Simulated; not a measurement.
# LiPd7: one candidate structure, part 2 of 2

Aim: relax LiPd7 from this start, structure listed in a database for this formula (Fm-3m, No. 225), and see where it ends.

DFT PBE, scalar-relativistic, plane waves, PAW.

## Step 3: Relaxing cell and atoms

File input.yaml:

```yaml
crystal:
  lattice:
    - [0.0, 3.88571957, 3.88571957]
    - [3.88571957, 0.0, 3.88571957]
    - [3.88571957, 3.88571957, 0.0]
  atoms:
    - { symbol: Li, position: [0.0, 0.0, 0.0] }
    - { symbol: Pd, position: [0.5, 0.5, 0.5] }
    - { symbol: Pd, position: [0.0, 0.0, 0.5] }
    - { symbol: Pd, position: [0.5, 0.0, 0.5] }
    - { symbol: Pd, position: [0.0, 0.5, 0.5] }
    - { symbol: Pd, position: [0.5, 0.5, 0.0] }
    - { symbol: Pd, position: [0.0, 0.5, 0.0] }
    - { symbol: Pd, position: [0.5, 0.0, 0.0] }
basis:
  ecutwfc: 420
kpoints:
  mp_grid: { grid: [8, 8, 8] }
hamiltonian:
  xc: pbe
scf:
  occupations: { method: gaussian, width: 0.1 }
output:
  forces: true
  stress: true
  eigenvalues: true
relax:
  adjacent_minimum: "off"
  f_tol: 0.01
  max_steps: 80
  cell: { stress_tol: 0.05 }
```

Run with:

```
$ dft run input.yaml --threads 1 --pin off --max-ram 2560MiB --backend cpu --events-out ev --progress --plain --runs-dir out
```

Standard output:

```text
Warning: RAYON_NUM_THREADS=1 ignored (pool sized by the plan → 1); use --threads N
Engine: dft, x86_64-unknown-linux-gnu
Pseudopotentials: kind: paw
Pseudopotential: Li, paw, valence charge 3, recommended cutoff 420 eV (normal), Li.paw
Pseudopotential: Pd, paw, valence charge 18, recommended cutoff 420 eV (normal), Pd.paw
Functional definition: PBE
  parameter kappa = 0.804
  parameter beta = 0.06672455060314922
  exchange = pbe_x(kappa = kappa, mu = beta*pi^2/3)
  correlation = pbe_c(beta = beta)
Crystal: 8 atoms, lattice volume = 117.340 Å³
Basis set: ecut = 420 eV, 2277 PW (Γ), exchange–correlation on 80×80×80 points (8 copies of the dense FFT grid, shifted against one another)
Bands: 78, of which v1, the nominal top of the filled ones, is band 65 counted from 1 (64 counted from 0)
Symmetry: 48 space group operations
Space group: Fm-3m (ITA 225), of the structure as read, at distance tolerance 4.9e-5 Å
k-points: 29 of 512
Non-local potential: Li, projectors of the file, l = 0: 3, l = 1: 2, l = 2: 1
Non-local potential: Pd, projectors of the file, l = 0: 2, l = 1: 2, l = 2: 2, l = 3: 1
PAW form: soft (Blöchl's): semilocal exchange-correlation on the pseudo side does not see the compensation charge
PAW one-centre angular grid: Li, 110 points (default); XC on 64 Gauss nodes
PAW one-centre angular grid: Pd, 590 points (default); XC on 64 Gauss nodes
Initial density: superposition of atomic densities (neutral atoms: chi_scale 0, normalization atom), corrected by the library's trained network
Initial wavefunctions: pseudopotential atomic-orbital guess
Functional: x = pbe(κ = 0.804, μ = 0.2195149727645171), c = pbe(β = 0.06672455060314922)
SCF iter   1: F=—  HF=-49015.984349 eV  |F-HF|=—  |Δ(HF+E_count)|=         —  Δρ=4.71e-3  dr2=1.83e-2  ethr=1.77e-3  ⟨swp⟩=5.1  Hψ=7895  notcnv=0  defer=87
preconditioner: auto → Kerker (q_TF=auto, 2.772 Å⁻¹)  [metal: Δε(μ)=0.013 eV  Ē_g=8.333 eV  σ=0.100 eV  W_gap=0.07  n_scr=50 (ndim 8)  ℏωp=28.9 eV  f_vac=0.000  D(μ)=15.34/eV (n_scr^D=258)]
SCF iter   2: F=—  HF=-49015.982749 eV  |F-HF|=—  |Δ(HF+E_count)|=   1.60e-3  Δρ=2.03e-3  dr2=3.01e-3  ethr=1.42e-5  ⟨swp⟩=1.0  Hψ=2631  notcnv=0  defer=88
SCF iter   3: F=—  HF=-49015.982863 eV  |F-HF|=—  |Δ(HF+E_count)|=   1.14e-4  Δρ=4.77e-4  dr2=2.04e-4  ethr=2.33e-6  ⟨swp⟩=2.7  Hψ=3094  notcnv=0  defer=88
SCF iter   4: F=—  HF=-49015.982881 eV  |F-HF|=—  |Δ(HF+E_count)|=   1.85e-5  Δρ=1.02e-4  dr2=1.21e-5  ethr=1.58e-7  ⟨swp⟩=2.1  Hψ=2852  notcnv=0  defer=88
SCF iter   5: F=—  HF=-49015.982869 eV  |F-HF|=—  |Δ(HF+E_count)|=   1.28e-5  Δρ=2.96e-5  dr2=2.13e-6  ethr=9.37e-9  ⟨swp⟩=2.1  Hψ=2776  notcnv=0  defer=88
SCF iter   6: F=—  HF=-49015.982868 eV  |F-HF|=—  |Δ(HF+E_count)|=   4.66e-7  Δρ=1.11e-5  dr2=3.92e-7  ethr=1.65e-9  ⟨swp⟩=2.0  Hψ=2749  notcnv=0  defer=88
SCF iter   7: F=-49015.982868 eV  HF=-49015.982868 eV  |F-HF|=1.65e-8  |Δ(HF+E_count)|=   1.01e-7  Δρ=3.95e-6  dr2=3.41e-8  ethr=7.75e-11  ⟨swp⟩=8.9  Hψ=8519  notcnv=0
SCF 1 converged in 7 iterations: F = -49015.982868 eV  dr2 = 3.41e-8
relax step   1: F+E_penalty+E_count = -49015.98286795 eV  Δ(F+E_penalty+E_count) = +0.000e0 eV  max|allowed force component| = 5.488e-29 eV/Å  Δτ_max = 0.0000 Å  P = +3.399 GPa  Ω = 117.340 Å³  (7 SCF iters, dr2 threshold 1.00e-7 eV, accepted)
Crystal: 8 atoms, lattice volume = 121.893 Å³
Basis set: ecut = 420 eV, 2421 PW (Γ), exchange–correlation on 80×80×80 points (8 copies of the dense FFT grid, shifted against one another)
Initial density: handed on by an earlier stage of this run
Initial wavefunctions: those handed on with the density
iter 1 solved again at ethr=3.70e-5 eV; its pass at ethr=3.10e-3 eV (dr2=4.77e-2 eV) is discarded
SCF iter   1: F=—  HF=-49016.004728 eV  |F-HF|=—  |Δ(HF+E_count)|=         —  Δρ=4.93e-3  dr2=4.82e-2  ethr=3.70e-5  ⟨swp⟩=2.0  Hψ=8920  notcnv=0
preconditioner: auto → Kerker (q_TF=auto, 2.754 Å⁻¹)  [metal: Δε(μ)=0.008 eV  Ē_g=8.058 eV  σ=0.100 eV  W_gap=0.04  n_scr=50 (ndim 8)  ℏωp=28.3 eV  f_vac=0.000  D(μ)=15.83/eV (n_scr^D=258)]
SCF iter   2: F=—  HF=-49015.998488 eV  |F-HF|=—  |Δ(HF+E_count)|=   6.24e-3  Δρ=2.81e-3  dr2=1.78e-2  ethr=3.70e-5  ⟨swp⟩=1.0  Hψ=2262  notcnv=0
SCF iter   3: F=—  HF=-49015.994828 eV  |F-HF|=—  |Δ(HF+E_count)|=   3.66e-3  Δρ=6.99e-4  dr2=2.06e-3  ethr=1.38e-5  ⟨swp⟩=1.4  Hψ=2302  notcnv=0
SCF iter   4: F=—  HF=-49015.994301 eV  |F-HF|=—  |Δ(HF+E_count)|=   5.27e-4  Δρ=3.18e-4  dr2=2.41e-4  ethr=1.60e-6  ⟨swp⟩=2.0  Hψ=2781  notcnv=0
SCF iter   5: F=—  HF=-49015.994227 eV  |F-HF|=—  |Δ(HF+E_count)|=   7.39e-5  Δρ=8.32e-5  dr2=7.10e-6  ethr=1.87e-7  ⟨swp⟩=2.0  Hψ=3162  notcnv=0
SCF iter   6: F=—  HF=-49015.994228 eV  |F-HF|=—  |Δ(HF+E_count)|=   1.40e-6  Δρ=2.95e-5  dr2=1.29e-6  ethr=6.20e-10  ⟨swp⟩=6.5  Hψ=9247  notcnv=0
SCF iter   7: F=-49015.994228 eV  HF=-49015.994228 eV  |F-HF|=8.75e-9  |Δ(HF+E_count)|=   4.00e-8  Δρ=8.73e-6  dr2=6.53e-8  ethr=6.20e-10  ⟨swp⟩=3.4  Hψ=6421  notcnv=0
SCF 2 converged in 7 iterations: F = -49015.994228 eV  dr2 = 6.53e-8
relax step   2: F+E_penalty+E_count = -49015.99422840 eV  Δ(F+E_penalty+E_count) = -1.136e-2 eV  max|allowed force component| = 3.446e-29 eV/Å  Δτ_max = 0.0000 Å  P = -2.256 GPa  Ω = 121.893 Å³  energy of the carried Pulay correction = -1.632e-3 eV  (7 SCF iters, dr2 threshold 8.00e-7 eV, accepted)
Crystal: 8 atoms, lattice volume = 120.035 Å³
Basis set: ecut = 420 eV, 2397 PW (Γ), exchange–correlation on 80×80×80 points (8 copies of the dense FFT grid, shifted against one another)
iter 1 solved again at ethr=6.47e-6 eV; its pass at ethr=3.10e-3 eV (dr2=8.35e-3 eV) is discarded
SCF iter   1: F=—  HF=-49016.010543 eV  |F-HF|=—  |Δ(HF+E_count)|=         —  Δρ=2.01e-3  dr2=7.79e-3  ethr=6.47e-6  ⟨swp⟩=1.0  Hψ=8889  notcnv=0
preconditioner: auto → Kerker (q_TF=auto, 2.761 Å⁻¹)  [metal: Δε(μ)=0.015 eV  Ē_g=8.134 eV  σ=0.100 eV  W_gap=0.08  n_scr=50 (ndim 8)  ℏωp=28.6 eV  f_vac=0.000  D(μ)=15.85/eV (n_scr^D=258)]
SCF iter   2: F=—  HF=-49016.009514 eV  |F-HF|=—  |Δ(HF+E_count)|=   1.03e-3  Δρ=1.13e-3  dr2=2.82e-3  ethr=6.04e-6  ⟨swp⟩=1.0  Hψ=2262  notcnv=0
SCF iter   3: F=—  HF=-49016.008929 eV  |F-HF|=—  |Δ(HF+E_count)|=   5.84e-4  Δρ=2.86e-4  dr2=3.34e-4  ethr=2.19e-6  ⟨swp⟩=1.3  Hψ=2300  notcnv=0
SCF iter   4: F=—  HF=-49016.008841 eV  |F-HF|=—  |Δ(HF+E_count)|=   8.81e-5  Δρ=1.27e-4  dr2=3.90e-5  ethr=2.59e-7  ⟨swp⟩=2.0  Hψ=2698  notcnv=0
SCF iter   5: F=—  HF=-49016.008830 eV  |F-HF|=—  |Δ(HF+E_count)|=   1.16e-5  Δρ=3.20e-5  dr2=9.82e-7  ethr=3.02e-8  ⟨swp⟩=2.0  Hψ=3167  notcnv=0
SCF iter   6: F=-49016.008830 eV  HF=-49016.008830 eV  |F-HF|=9.25e-8  |Δ(HF+E_count)|=   2.52e-7  Δρ=1.03e-5  dr2=1.57e-7  ethr=6.20e-10  ⟨swp⟩=4.9  Hψ=7736  notcnv=0
SCF 3 converged in 6 iterations: F = -49016.008830 eV  dr2 = 1.57e-7
relax step   3: F+E_penalty+E_count = -49016.00882992 eV  Δ(F+E_penalty+E_count) = -1.460e-2 eV  max|allowed force component| = 2.493e-28 eV/Å  Δτ_max = 0.0000 Å  P = -0.113 GPa  Ω = 120.035 Å³  energy of the carried Pulay correction = -9.737e-4 eV  (6 SCF iters, dr2 threshold 8.00e-7 eV, accepted)
Crystal: 8 atoms, lattice volume = 119.939 Å³
iter 1 solved again at ethr=1.21e-8 eV; its pass at ethr=3.10e-3 eV (dr2=1.56e-5 eV) is discarded
SCF iter   1: F=—  HF=-49016.008902 eV  |F-HF|=—  |Δ(HF+E_count)|=         —  Δρ=1.03e-4  dr2=2.00e-5  ethr=1.21e-8  ⟨swp⟩=2.5  Hψ=8289  notcnv=0
preconditioner: auto → Kerker (q_TF=auto, 2.762 Å⁻¹)  [metal: Δε(μ)=0.016 eV  Ē_g=8.151 eV  σ=0.100 eV  W_gap=0.09  n_scr=50 (ndim 8)  ℏωp=28.6 eV  f_vac=0.000  D(μ)=15.78/eV (n_scr^D=258)]
SCF iter   2: F=—  HF=-49016.008899 eV  |F-HF|=—  |Δ(HF+E_count)|=   3.54e-6  Δρ=5.81e-5  dr2=7.25e-6  ethr=1.21e-8  ⟨swp⟩=1.0  Hψ=2262  notcnv=0
SCF iter   3: F=—  HF=-49016.008897 eV  |F-HF|=—  |Δ(HF+E_count)|=   1.56e-6  Δρ=1.58e-5  dr2=9.88e-7  ethr=5.62e-9  ⟨swp⟩=1.3  Hψ=2272  notcnv=0
SCF iter   4: F=—  HF=-49016.008897 eV  |F-HF|=—  |Δ(HF+E_count)|=   2.80e-7  Δρ=7.24e-6  dr2=1.24e-7  ethr=7.66e-10  ⟨swp⟩=2.0  Hψ=2597  notcnv=0
iter 5 did not close the SCF: its close was put off for the readings that it lacked (scf_convergence_deferred on its scf_iter line)
SCF iter   5: F=-49016.008897 eV  HF=-49016.008897 eV  |F-HF|=7.93e-10  |Δ(HF+E_count)|=   3.85e-8  Δρ=1.63e-6  dr2=2.05e-9  ethr=9.58e-11  ⟨swp⟩=2.0  Hψ=3148  notcnv=0
SCF iter   6: F=-49016.008897 eV  HF=-49016.008897 eV  |F-HF|=1.46e-11  |Δ(HF+E_count)|=  9.60e-10  Δρ=4.07e-7  dr2=1.76e-10  ethr=1.59e-12  ⟨swp⟩=1.7  Hψ=6358  notcnv=0
SCF 4 converged in 6 iterations: F = -49016.008897 eV  dr2 = 1.76e-10
relax step   4: F+E_penalty+E_count = -49016.00889701 eV  Δ(F+E_penalty+E_count) = -6.708e-5 eV  max|allowed force component| = 2.347e-29 eV/Å  Δτ_max = 0.0000 Å  P = +0.004 GPa  Ω = 119.939 Å³  energy of the carried Pulay correction = -9.394e-4 eV  (6 SCF iters, dr2 threshold 3.18e-8 eV, accepted)
Initial wavefunctions: pseudopotential atomic-orbital guess (no wavefunctions were taken with the density)
iter 1 solved again at ethr=1.52e-8 eV; its pass at ethr=3.10e-3 eV (dr2=1.96e-5 eV) is discarded
SCF iter   1: F=—  HF=-49016.009118 eV  |F-HF|=—  |Δ(HF+E_count)|=         —  Δρ=3.43e-4  dr2=3.24e-6  ethr=1.52e-8  ⟨swp⟩=3.1  Hψ=13407  notcnv=0
preconditioner: auto → Kerker (q_TF=auto, 2.762 Å⁻¹)  [metal: Δε(μ)=0.016 eV  Ē_g=8.152 eV  σ=0.100 eV  W_gap=0.09  n_scr=50 (ndim 8)  ℏωp=28.6 eV  f_vac=0.000  D(μ)=15.78/eV (n_scr^D=258)]
SCF iter   2: F=—  HF=-49016.009542 eV  |F-HF|=—  |Δ(HF+E_count)|=   4.24e-4  Δρ=1.74e-4  dr2=8.34e-7  ethr=2.51e-9  ⟨swp⟩=1.0  Hψ=2262  notcnv=0
SCF iter   3: F=—  HF=-49016.009687 eV  |F-HF|=—  |Δ(HF+E_count)|=   1.45e-4  Δρ=4.02e-6  dr2=1.61e-9  ethr=6.46e-10  ⟨swp⟩=2.8  Hψ=3235  notcnv=0
SCF iter   4: F=—  HF=-49016.009687 eV  |F-HF|=—  |Δ(HF+E_count)|=   6.49e-8  Δρ=6.19e-7  dr2=4.57e-10  ethr=1.25e-12  ⟨swp⟩=2.3  Hψ=3690  notcnv=0
SCF iter   5: F=—  HF=-49016.009687 eV  |F-HF|=—  |Δ(HF+E_count)|=  1.16e-10  Δρ=1.65e-7  dr2=1.03e-10  ethr=1.00e-12  ⟨swp⟩=1.0  Hψ=2262  notcnv=0
SCF iter   6: F=-49016.009687 eV  HF=-49016.009687 eV  |F-HF|=0.00e0  |Δ(HF+E_count)|=  4.37e-11  Δρ=8.74e-8  dr2=1.82e-11  ethr=1.00e-12  ⟨swp⟩=3.3  Hψ=6227  notcnv=0
SCF 5 converged in 6 iterations: F = -49016.009687 eV  dr2 = 1.82e-11
relax step   5: F+E_penalty+E_count = -49016.00968675 eV  Δ(F+E_penalty+E_count) = -7.897e-4 eV  max|allowed force component| = 4.398e-29 eV/Å  Δτ_max = 0.0000 Å  P = -0.007 GPa  Ω = 119.939 Å³  stress off target by 7.27e-3 GPa  SCF on the basis re-selected at this cell (its energy is not comparable with the rows above)  (6 SCF iters)
basis re-selected at this cell: Δ(F+E_penalty+E_count) = -7.897e-4 eV, ΔP = -0.011 GPa vs the last step (what re-selecting the basis moved, of the pressure what is left beyond the Pulay correction that the steps carried, after the strain that the cell walked since its last selection, with what the two solves' SCF thresholds leave and, on support functions, any second-order correction that the steps lacked; it is no measure of the basis error at this ecutwfc). This SCF's stress stands 7.27e-3 GPa from its target on what of the cell is left free (relax.cell.stress_tol is 5.00e-2 GPa) and its largest allowed force component is 4.40e-29 eV/Å (relax.f_tol is 1.00e-2 eV/Å): within both
SCF converged after 6 iterations
Free energy (F): -49016.009687 eV
Harris-Foulkes:  -49016.009687 eV  (|F-HF|=0.00e0)
Internal energy: -49015.930801 eV  (E = F + TS)
E sigma→0 (E₀):  -49015.970244 eV
Entropy (-TS):   -0.078886 eV (-9.861 meV/atom)
Fermi energy:    17.062684 eV
--- Per-component energies (eV) ---
  E_band       = -1328.602870
  E_kinetic    = 3617.854870
  E_local      = -14185.079357  (includes V_loc(G=0)·N_el)
  E_nonlocal   = 1486.412596
  E_hartree    = 5783.383638
  E_xc         = -1191.231742
  E_vxc        = -1494.768078  (∫ρ·V_xc dr)
  E_paw        = -26273.073855  (= ΣΔE_a)
  E_vpaw       = -2319.791228  (= ΣTr[D̂ρ^β])
  E_aug_tail   = 0.001365  (compensation charges beyond the density's cutoff)
  E_ewald      = -18254.198316
  E_smearing   = -0.078886  (= −TS)
  E_closure    = 0.000000  (closes the sum)
  Σ components = -49016.009687   (vs F -49016.009687, Δ=0.00e0)
--- Forces (eV/Å), atoms counted from 1 ---
  atom   1  Li    -0.00000000     0.00000000     0.00000000
  atom   2  Pd     0.00000000     0.00000000     0.00000000
  atom   3  Pd     0.00000000    -0.00000000     0.00000000
  atom   4  Pd     0.00000000    -0.00000000     0.00000000
  atom   5  Pd     0.00000000     0.00000000     0.00000000
  atom   6  Pd     0.00000000     0.00000000    -0.00000000
  atom   7  Pd     0.00000000    -0.00000000     0.00000000
  atom   8  Pd     0.00000000     0.00000000     0.00000000
  max |Σ_I F_I| component: 1.87e-28 eV/Å
--- Stress (GPa, compression-positive) ---
       -0.007271       0.000000       0.000000
        0.000000      -0.007271       0.000000
       -0.000000       0.000000      -0.007271
  P = ⅓ Tr σ = -0.0073 GPa (-0.073 kbar)
--- Band table (eV; the first three rows and the last of 29) ---
  k-point 0: bands = ["-67.0619", "-66.9213", "-66.8905", "-66.8905", "-66.8905", "-66.8739", "-66.8739", "-32.9122", "-32.9122", "-32.9122", "-32.8916", "-32.7395", "-32.7395", "-32.7395", "-32.6269", "-32.6269", "-32.6269", "-32.5961", "-32.5961", "-32.5961", "-32.5596", "-32.5596", "-32.4934", "-32.4934", "-32.4934", "-32.4670", "-32.4670", "-32.4670", "-27.8834", "10.3980", "11.8304", "11.9808", "11.9808", "11.9808", "12.3382", "12.3382", "12.5739", "12.8360", "12.8360", "12.8360", "14.2721", "14.2721", "14.2721", "14.3271", "14.3271", "14.3271", "15.1238", "15.1238", "15.5412", "15.5412", "15.5412", "16.3376", "16.3376", "17.0222", "17.0222", "17.0951", "17.1007", "17.1007", "17.1007", "17.1748", "17.1748", "17.1748", "17.3953", "17.3953", "17.3953", "18.0747", "18.0747", "18.0747", "18.1560", "20.3396", "20.3396", "20.3396", "23.7035", "23.7035", "23.7035", "25.0422", "26.9311", "26.9311"]
  k-point 1: bands = ["-67.0616", "-66.9203", "-66.8918", "-66.8899", "-66.8899", "-66.8745", "-66.8745", "-32.9068", "-32.9068", "-32.9017", "-32.8831", "-32.7422", "-32.7326", "-32.7326", "-32.6322", "-32.6265", "-32.6265", "-32.5992", "-32.5992", "-32.5938", "-32.5638", "-32.5638", "-32.5051", "-32.4951", "-32.4951", "-32.4710", "-32.4710", "-32.4693", "-27.8833", "10.5305", "11.9087", "12.0381", "12.0648", "12.0648", "12.4083", "12.4083", "12.6424", "12.8415", "12.9163", "12.9163", "14.2112", "14.3003", "14.3003", "14.3259", "14.3259", "14.4138", "15.1203", "15.1203", "15.3204", "15.5406", "15.5406", "16.2474", "16.2474", "16.5674", "16.5674", "16.6752", "16.9632", "16.9632", "16.9976", "17.0316", "17.0316", "17.1068", "17.1968", "17.1968", "17.3398", "17.5214", "18.6001", "18.6390", "18.6390", "20.4225", "20.4412", "20.4412", "23.8034", "23.8034", "24.3054", "25.3302", "27.2163", "27.2163"]
  k-point 2: bands = ["-67.0610", "-66.9172", "-66.8954", "-66.8881", "-66.8881", "-66.8763", "-66.8763", "-32.8929", "-32.8929", "-32.8749", "-32.8575", "-32.7513", "-32.7132", "-32.7132", "-32.6460", "-32.6281", "-32.6281", "-32.6064", "-32.6064", "-32.5879", "-32.5754", "-32.5754", "-32.5364", "-32.5006", "-32.5006", "-32.4794", "-32.4794", "-32.4754", "-27.8830", "10.9047", "12.0730", "12.2387", "12.2722", "12.2722", "12.6316", "12.6316", "12.7950", "12.9164", "13.1408", "13.1408", "14.0559", "14.2305", "14.2305", "14.4504", "14.4504", "14.6673", "14.8076", "15.1457", "15.1457", "15.4889", "15.4889", "15.7059", "15.7059", "15.8778", "16.2307", "16.2307", "16.3182", "16.3738", "16.3738", "16.6537", "16.6793", "16.6793", "17.1241", "17.1424", "17.1424", "17.2725", "19.3016", "19.4402", "19.4402", "20.5974", "20.5974", "20.6196", "24.1271", "24.1271", "24.9958", "26.6216", "27.9382", "27.9382"]
  k-point 28: bands = ["-67.0596", "-66.9026", "-66.9026", "-66.8906", "-66.8898", "-66.8787", "-66.8787", "-32.8370", "-32.8152", "-32.8152", "-32.7606", "-32.7606", "-32.7221", "-32.7168", "-32.6972", "-32.6389", "-32.6273", "-32.6273", "-32.5984", "-32.5892", "-32.5888", "-32.5888", "-32.5746", "-32.5256", "-32.5238", "-32.5238", "-32.5205", "-32.4784", "-27.8824", "12.7760", "12.7760", "12.8309", "13.2163", "13.2378", "13.2378", "13.3618", "13.3977", "13.5333", "13.5333", "13.5501", "13.7136", "13.7998", "13.8464", "13.8464", "13.9527", "14.1691", "14.2065", "14.2065", "14.4733", "14.6602", "15.0359", "15.3163", "15.3163", "15.5375", "15.7248", "15.7248", "15.7415", "15.7459", "15.8061", "15.8061", "16.0644", "16.0644", "16.6334", "16.7820", "16.9753", "17.1830", "17.1830", "17.5426", "21.8533", "21.8533", "21.9891", "22.5093", "25.9657", "26.3465", "26.3465", "27.1668", "27.2670", "28.1418"]
--- Relaxed structure (4 steps of the walk, 4 accepted, 1 SCFs on fresh bases) ---
  F+E_penalty+E_count = -49016.00968675 eV   max|allowed force component| = 4.398e-29 eV/Å   (the final SCF, on the basis selected at the relaxed cell)
  cell:  # Å, volume = 119.9385 Å³
    - [1.3216121210322935e-34, 3.914199032277101, 3.914199032277101]
    - [3.914199032277101, 1.4967655346630793e-34, 3.914199032277101]
    - [3.914199032277101, 3.914199032277101, 1.9266875499386447e-34]
  atoms:
    - { symbol: Li, position: [-1.2060325149816594e-35, 1.4173907216119345e-35, 1.2899304291360658e-35] }
    - { symbol: Pd, position: [0.5, 0.5, 0.5] }
    - { symbol: Pd, position: [1.1813665153591335e-35, 1.1813665153591335e-35, 0.5] }
    - { symbol: Pd, position: [0.5, 0.0, 0.5] }
    - { symbol: Pd, position: [0.0, 0.5, 0.5] }
    - { symbol: Pd, position: [0.5, 0.5, 0.0] }
    - { symbol: Pd, position: [0.0, 0.5, 0.0] }
    - { symbol: Pd, position: [0.5, 0.0, 0.0] }
```

Run time: 90 s. Hardware: 1 thread of Intel Xeon Platinum 8259CL at 2.50GHz (Skylake/Cascade Lake), shared host; peak memory 0.57 GiB.

The steps of the relaxation:

| step | energy from step 1 (eV/cell) | largest force component (eV/Å) | pressure (GPa) | volume (Å³) |
| --- | --- | --- | --- | --- |
| 1 | 0.0000 | 0.0000 | 3.40 | 117.34 |
| 2 | -0.0114 | 0.0000 | -2.26 | 121.89 |
| 3 | -0.0260 | 0.0000 | -0.11 | 120.03 |
| 4 | -0.0260 | 0.0000 | 0.00 | 119.94 |
| 5 | -0.0268 | 0.0000 | -0.01 | 119.94 |

Step 1 is the start. Step 5 repeats the geometry before it on a plane-wave basis chosen anew for that cell, so its energy need not be comparable with the rows above.

Lengths and angles in the start's conventional setting:

|  | before | after | change |
| --- | --- | --- | --- |
| a (Å) | 7.771 | 7.828 | +0.7 % |
| b (Å) | 7.771 | 7.828 | +0.7 % |
| c (Å) | 7.771 | 7.828 | +0.7 % |
| volume (Å³/atom) | 14.67 | 14.99 | +2.2 % |
| shortest distance (Å) | 2.748 | 2.768 | +0.7 % |
| space group (0.01 Å) | Fm-3m | Fm-3m | same |

Forces and stress were held to the start's 48 operations: a distortion of lower symmetry was not tested.

## Step 4: Results

This closing draws on all 2 parts. Changes of volume or cell count from the first structure of part 1.

Formation energies count from the elements, computed with the same settings in runs not shown here.

| quantity | value |
| --- | --- |
| cell (conventional) | a = 7.828 Å, b = 7.828 Å, c = 7.828 Å, α = 90.00°, β = 90.00°, γ = 90.00° |
| space group | Fm-3m (No. 225) |
| volume | 14.99 Å³/atom |
| gap on the mesh | none (metal) |
| formation energy from the elements | -0.166 eV/atom |

What this shows: The space group stayed Fm-3m, and from the first guess the volume went from 14.67 to 14.99 Å³/atom. With -0.17 eV/atom it lies under the elements, which doesn't yet make it stable against other compounds of them.
